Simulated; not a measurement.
# The scandium atom (doublet): density functionals in def2-TZVP, part 2 of 2

Gaussian basis; def2-TZVP, all electrons in the functionals, frozen cores in the correlation of double hybrids and RPA.

## (12) BHLYP (unrestricted)

The input, in.yaml:

```yaml
crystal:
  periodic: [false, false, false]
  atoms:
    - {symbol: Sc, position_ang: [0.000000, 0.000000, 0.000000]}
basis:
  gaussian: {orbitals: def2-TZVP}
magnetization: {spin_polarized: true, initial_magnetization: 1}
hamiltonian: {xc: {name: BHLYP}}
```

Command:

```sh
$ dft run in.yaml --threads 1 --pin off --events-out ev --progress --plain --max-ram 3916MiB
```

Log:

```text
Functional definition: BHLYP
  name "BHLYP"
  cite "Becke, J. Chem. Phys. 98, 1372 (1993) doi:10.1063/1.464304"
  cite "Becke, Phys. Rev. A 38, 3098 (1988) doi:10.1103/PhysRevA.38.3098"
  cite "Lee, Yang & Parr, Phys. Rev. B 37, 785 (1988) doi:10.1103/PhysRevB.37.785"
  parameter a = 0.5
  exchange = (1 - a)*b88_x + a*exact_x
  correlation = lyp_c
284 factors; integrals over basis functions are off by at most 1.2e-4 eV
mean field evaluation 1: about -20697.0541 eV, gradient 6.3e0 eV
mean field evaluation 2: about -20697.2841 eV, gradient 2.0e0 eV
mean field evaluation 4: about -20697.3224 eV, gradient 8.8e-2 eV
mean field evaluation 8: about -20697.3290 eV, gradient 1.9e-2 eV
mean field evaluation 16: about -20697.3373 eV, gradient 1.9e-2 eV
mean field evaluation 32: about -20697.3370 eV, gradient 2.2e-1 eV
mean field -20697.33731069 eV, -760.6131170087 hartree, gradient 3.7e-6 eV, S^2 0.758089; 5 other end points of the search recorded, 0 dependent functions left out
reference -20697.33740437 eV, -760.6131204513 hartree; 11, 10 occupied and 34, 35 virtual orbitals, 284 factors
Total energy: -20697.33740437 eV, -760.6131204513 hartree
```

Wall time 3.9 s (1 thread of Intel Xeon, shared host).

From the report: ⟨S²⟩ of the determinant 0.758 (pure doublet: 0.75).

## (13) CAM-B3LYP (unrestricted)

in.yaml, as its differences from that of step 12:

```diff
@@ -7,2 +7,2 @@
 magnetization: {spin_polarized: true, initial_magnetization: 1}
-hamiltonian: {xc: {name: BHLYP}}
+hamiltonian: {xc: {name: CAM-B3LYP}}
```

Launched as before.

Log (excerpt; [...] marks lines left out):

```text
Functional definition: CAM-B3LYP
  name "CAM-B3LYP"
  cite "Yanai, Tew & Handy, Chem. Phys. Lett. 393, 51 (2004) doi:10.1016/j.cplett.2004.06.011"
  cite "Iikura, Tsuneda, Yanai & Hirao, J. Chem. Phys. 115, 3540 (2001) doi:10.1063/1.1383587"
  cite "Becke, Phys. Rev. A 38, 3098 (1988) doi:10.1103/PhysRevA.38.3098"
  cite "Lee, Yang & Parr, Phys. Rev. B 37, 785 (1988) doi:10.1103/PhysRevB.37.785"
  cite "Vosko, Wilk & Nusair, Can. J. Phys. 58, 1200 (1980) doi:10.1139/p80-159"
[...]
  # Exact exchange under (alpha + beta erf(omega r))/r, Becke's under what is left of 1/r.
[...]
284 factors; integrals over basis functions are off by at most 1.2e-4 eV
89 factors; integrals over basis functions are off by at most 4.0e-4 eV
[...]
mean field -20698.07207510 eV, -760.6401191027 hartree, gradient 3.4e-6 eV, S^2 0.770152; 5 other end points of the search recorded, 0 dependent functions left out
reference -20698.07214369 eV, -760.6401216233 hartree; 11, 10 occupied and 34, 35 virtual orbitals, 284 factors
Total energy: -20698.07214369 eV, -760.6401216233 hartree
```

Run time: 3.7 s. Hardware: 1 thread of Intel Xeon, shared host.

From the report: ⟨S²⟩ of the determinant 0.770 (pure doublet: 0.75).

## (14) wB97X-V (unrestricted)

in.yaml, as its differences from that of step 13:

```diff
@@ -7,2 +7,2 @@
 magnetization: {spin_polarized: true, initial_magnetization: 1}
-hamiltonian: {xc: {name: CAM-B3LYP}}
+hamiltonian: {xc: {name: wB97X-V}}
```

Launched as before.

Log (excerpt; [...] marks lines left out):

```text
Functional definition: wB97X-V
  name "wB97X-V"
  cite "Mardirossian & Head-Gordon, Phys. Chem. Chem. Phys. 16, 9904 (2014) doi:10.1039/C3CP54374A"
  cite "Becke, J. Chem. Phys. 107, 8554 (1997) doi:10.1063/1.475007"
  cite "Vydrov & Van Voorhis, J. Chem. Phys. 133, 244103 (2010) doi:10.1063/1.3521275"
[...]
      + integral(e_c_pw_opposite_spin*poly(b97_u_opposite, cos0, cos1)) + vv10(b, c)
284 factors; integrals over basis functions are off by at most 1.2e-4 eV
69 factors; integrals over basis functions are off by at most 1.8e-4 eV
[...]
mean field -20694.16847784 eV, -760.4966645496 hartree, gradient 3.2e-6 eV, S^2 0.757108; 5 other end points of the search recorded, 0 dependent functions left out
reference -20694.16847666 eV, -760.4966645062 hartree; 11, 10 occupied and 34, 35 virtual orbitals, 284 factors
Total energy: -20694.16847666 eV, -760.4966645062 hartree
```

Run time: 26 s. Hardware: 1 thread of Intel Xeon, shared host.

From the report: ⟨S²⟩ of the determinant 0.757 (pure doublet: 0.75).

## (15) wB97M-V (unrestricted)

in.yaml, as its differences from that of step 14:

```diff
@@ -7,2 +7,3 @@
 magnetization: {spin_polarized: true, initial_magnetization: 1}
-hamiltonian: {xc: {name: wB97X-V}}
+hamiltonian: {xc: {name: wB97M-V}}
+output: {orbitals: {seedname: orbitals}}
```

Same command.

Log (excerpt; [...] marks lines left out):

```text
Functional definition: wB97M-V
  name "wB97M-V"
  cite "Mardirossian & Head-Gordon, J. Chem. Phys. 144, 214110 (2016) doi:10.1063/1.4952647"
  cite "Becke, J. Chem. Phys. 107, 8554 (1997) doi:10.1063/1.475007"
  cite "Vydrov & Van Voorhis, J. Chem. Phys. 133, 244103 (2010) doi:10.1063/1.3521275"
  # Of w^i u^j: cxij and so on, Table III.
[...]
  gx(w, u) = 1 - cx + cx01*u + cx10*w
  gss(w, u) = css00 + css04*u^4 + css10*w + css20*w^2 + css43*w^4*u^3
  gos(w, u) = cos00 + cos10*w + (cos20 + cos21*u)*w^2 + (cos60 + cos61*u)*w^6
[...]
      + integral(e_c_pw_mod_opposite_spin*gos(b97_w_opposite, b97_u_opposite)) + vv10(b, c)
284 factors; integrals over basis functions are off by at most 1.2e-4 eV
69 factors; integrals over basis functions are off by at most 1.8e-4 eV
[...]
mean field -20696.18304230 eV, -760.5706984278 hartree, gradient 4.2e-6 eV, S^2 0.753532; 5 other end points of the search recorded, 0 dependent functions left out
reference -20696.18307031 eV, -760.5706994572 hartree; 11, 10 occupied and 34, 35 virtual orbitals, 284 factors
Total energy: -20696.18307031 eV, -760.5706994572 hartree
```

Run time: 27 s. Hardware: 1 thread of Intel Xeon, shared host.

From the report: ⟨S²⟩ of the determinant 0.754 (pure doublet: 0.75).

## (16) HSE06 (unrestricted)

in.yaml, as its differences from that of step 15:

```diff
@@ -7,3 +7,2 @@
 magnetization: {spin_polarized: true, initial_magnetization: 1}
-hamiltonian: {xc: {name: wB97M-V}}
-output: {orbitals: {seedname: orbitals}}
+hamiltonian: {xc: {name: HSE06}}
```

Launched as before.

Log (excerpt; [...] marks lines left out):

```text
Functional definition: HSE06
  name "HSE06"
  cite "Heyd, Scuseria & Ernzerhof, J. Chem. Phys. 118, 8207 (2003) doi:10.1063/1.1564060"
  cite "Krukau, Vydrov, Izmaylov & Scuseria, J. Chem. Phys. 125, 224106 (2006) doi:10.1063/1.2404663"
  cite "Heyd & Scuseria, J. Chem. Phys. 120, 7274 (2004) doi:10.1063/1.1668634"
  cite "Ernzerhof & Perdew, J. Chem. Phys. 109, 3313 (1998) doi:10.1063/1.476928"
  cite "Perdew, Burke & Ernzerhof, Phys. Rev. Lett. 77, 3865 (1996) doi:10.1103/PhysRevLett.77.3865"
  parent pbe
[...]
  # The whole range is PBE's own exchange, as in plane waves. The composition of these papers is wPBEh.
[...]
284 factors; integrals over basis functions are off by at most 1.2e-4 eV
41 factors; integrals over basis functions are off by at most 7.8e-6 eV
[...]
mean field -20691.81126467 eV, -760.4100385630 hartree, gradient 2.0e-6 eV, S^2 0.870414; 6 other end points of the search recorded, 0 dependent functions left out
reference -20691.81128950 eV, -760.4100394755 hartree; 11, 10 occupied and 34, 35 virtual orbitals, 284 factors
Total energy: -20691.81128950 eV, -760.4100394755 hartree
```

Run time: 4.2 s. Hardware: 1 thread of Intel Xeon, shared host.

From the report: ⟨S²⟩ of the determinant 0.870 (pure doublet: 0.75).

## (17) B2PLYP (unrestricted)

in.yaml, as its differences from that of step 16:

```diff
@@ -7,2 +7,3 @@
 magnetization: {spin_polarized: true, initial_magnetization: 1}
-hamiltonian: {xc: {name: HSE06}}
+hamiltonian: {xc: {name: B2PLYP}}
+correlation: {electrons: outside_noble_gas}
```

The command is unchanged.

Log (excerpt; [...] marks lines left out):

```text
Functional definition: B2PLYP
  name "B2PLYP"
  cite "Grimme, J. Chem. Phys. 124, 034108 (2006) doi:10.1063/1.2148954"
  cite "Becke, Phys. Rev. A 38, 3098 (1988) doi:10.1103/PhysRevA.38.3098"
  cite "Lee, Yang & Parr, Phys. Rev. B 37, 785 (1988) doi:10.1103/PhysRevB.37.785"
[...]
284 factors; integrals over basis functions are off by at most 1.2e-4 eV
[...]
mean field -20690.84200439 eV, -760.3744189050 hartree, gradient 5.0e-6 eV, S^2 0.763993; 6 other end points of the search recorded, 0 dependent functions left out
9 core orbitals not correlated: weight in the atoms' cores, before any rotation towards them, 1.000 or more for the frozen orbitals, at most 0.000 for the correlated occupied ones
reference -20690.84209110 eV, -760.3744220915 hartree; 2, 1 occupied and 34, 35 virtual orbitals, 284 factors
second order -0.98397430 eV of doubles, -0.00000000 eV of singles
Total energy: -20691.10776416 eV, -760.3841853964 hartree
```

It took 4.5 s on 1 thread of Intel Xeon, shared host.

From the report: ⟨S²⟩ of the determinant 0.764 (pure doublet: 0.75).

## (18) PBE-QIDH (unrestricted)

in.yaml, as its differences from that of step 17:

```diff
@@ -7,3 +7,3 @@
 magnetization: {spin_polarized: true, initial_magnetization: 1}
-hamiltonian: {xc: {name: B2PLYP}}
+hamiltonian: {xc: {name: PBE-QIDH}}
 correlation: {electrons: outside_noble_gas}
```

Launched as before.

Log (excerpt; [...] marks lines left out):

```text
Functional definition: PBE-QIDH
  name "PBE-QIDH"
  cite "Brémond, Sancho-García, Pérez-Jiménez & Adamo, J. Chem. Phys. 141, 031101 (2014) doi:10.1063/1.4890314"
  cite "Perdew, Burke & Ernzerhof, Phys. Rev. Lett. 77, 3865 (1996) doi:10.1103/PhysRevLett.77.3865"
[...]
284 factors; integrals over basis functions are off by at most 1.2e-4 eV
[...]
mean field -20686.62154422 eV, -760.2193198543 hartree, gradient 4.7e-6 eV, S^2 0.766466; 6 other end points of the search recorded, 0 dependent functions left out
9 core orbitals not correlated: weight in the atoms' cores, before any rotation towards them, 1.000 or more for the frozen orbitals, at most 0.000 for the correlated occupied ones
reference -20686.62155148 eV, -760.2193201210 hartree; 2, 1 occupied and 34, 35 virtual orbitals, 284 factors
second order -0.87022302 eV of doubles, -0.00000000 eV of singles
Total energy: -20686.91162582 eV, -760.2299801564 hartree
```

It took 7 s on 1 thread of Intel Xeon, shared host.

From the report: ⟨S²⟩ of the determinant 0.766 (pure doublet: 0.75).

## (19) RPA-PBE

The input, in.yaml:

```yaml
crystal:
  periodic: [false, false, false]
  atoms:
    - {symbol: Sc, position_ang: [0.000000, 0.000000, 0.000000]}
basis:
  gaussian: {orbitals: def2-TZVP}
magnetization: {spin_polarized: true, initial_magnetization: 1}
hamiltonian: {xc: {name: PBE}}
correlation: {method: rpa, electrons: outside_noble_gas}
```

The command is unchanged.

Log (excerpt; [...] marks lines left out):

```text
Functional definition: PBE
  name "PBE"
  cite "Perdew, Burke & Ernzerhof, Phys. Rev. Lett. 77, 3865 (1996) doi:10.1103/PhysRevLett.77.3865"
  parent pbe
[...]
284 factors; integrals over basis functions are off by at most 1.2e-4 eV
[...]
mean field -20690.95830515 eV, -760.3786928791 hartree, gradient 4.7e-6 eV, S^2 1.097273; 7 other end points of the search recorded, 0 dependent functions left out
9 core orbitals not correlated: weight in the atoms' cores, before any rotation towards them, 1.000 or more for the frozen orbitals, at most 0.000 for the correlated occupied ones
reference -20672.66412419 eV, -759.7063941290 hartree; 2, 1 occupied and 34, 35 virtual orbitals, 284 factors
Total energy: -20675.16693741 eV, -759.7983708183 hartree
```

Run time: 8 s. Hardware: 1 thread of Intel Xeon, shared host.

From the report: ⟨S²⟩ of the determinant 1.097 (pure doublet: 0.75).

## (20) Side by side

| functional | energy (eV) | ⟨S²⟩ | time |
| --- | --- | --- | --- |
| SPW92 | -20643.9201 | 0.961 | 3.8 s |
| PBE | -20690.9583 | 1.097 | 8 s |
| BLYP | -20697.6815 | 1.011 | 8 s |
| revPBE | -20694.3860 | 1.164 | 8 s |
| r2SCAN | -20696.0263 | 1.247 | 21 s |
| B97M-V | -20691.7736 | 0.952 | 28 s |
| PBE0 | -20692.0355 | 0.872 | 3.2 s |
| B3LYP | -20697.8025 | 0.821 | 3.2 s |
| r2SCANh | -20695.9603 | 1.166 | 10 s |
| r2SCAN0 | -20695.8876 | 1.027 | 9 s |
| BHLYP | -20697.3374 | 0.758 | 3.9 s |
| CAM-B3LYP | -20698.0721 | 0.770 | 3.7 s |
| wB97X-V | -20694.1685 | 0.757 | 26 s |
| wB97M-V | -20696.1831 | 0.754 | 27 s |
| HSE06 | -20691.8113 | 0.870 | 4.2 s |
| B2PLYP | -20691.1078 | 0.764 | 4.5 s |
| PBE-QIDH | -20686.9116 | 0.766 | 7 s |
| RPA-PBE | -20675.1669 | 1.097 | 8 s |

Orbital levels of the runs that wrote orbitals: PBE HOMO -3.51, LUMO -3.01 eV; PBE0 HOMO -4.57, LUMO -1.74 eV; wB97M-V HOMO -6.18, LUMO 0.63 eV.

## (21) Outcome

This closing draws on all 2 parts.

| quantity | value |
| --- | --- |
| spread of total energies | 54.2 eV |
| quickest, slowest | PBE0 3.2 s, B97M-V 28 s |

**Reading.** Total energies of different functionals can't be ranked; only differences within one functional count. These atomic energies are the zero for atomisation energies at the same level.
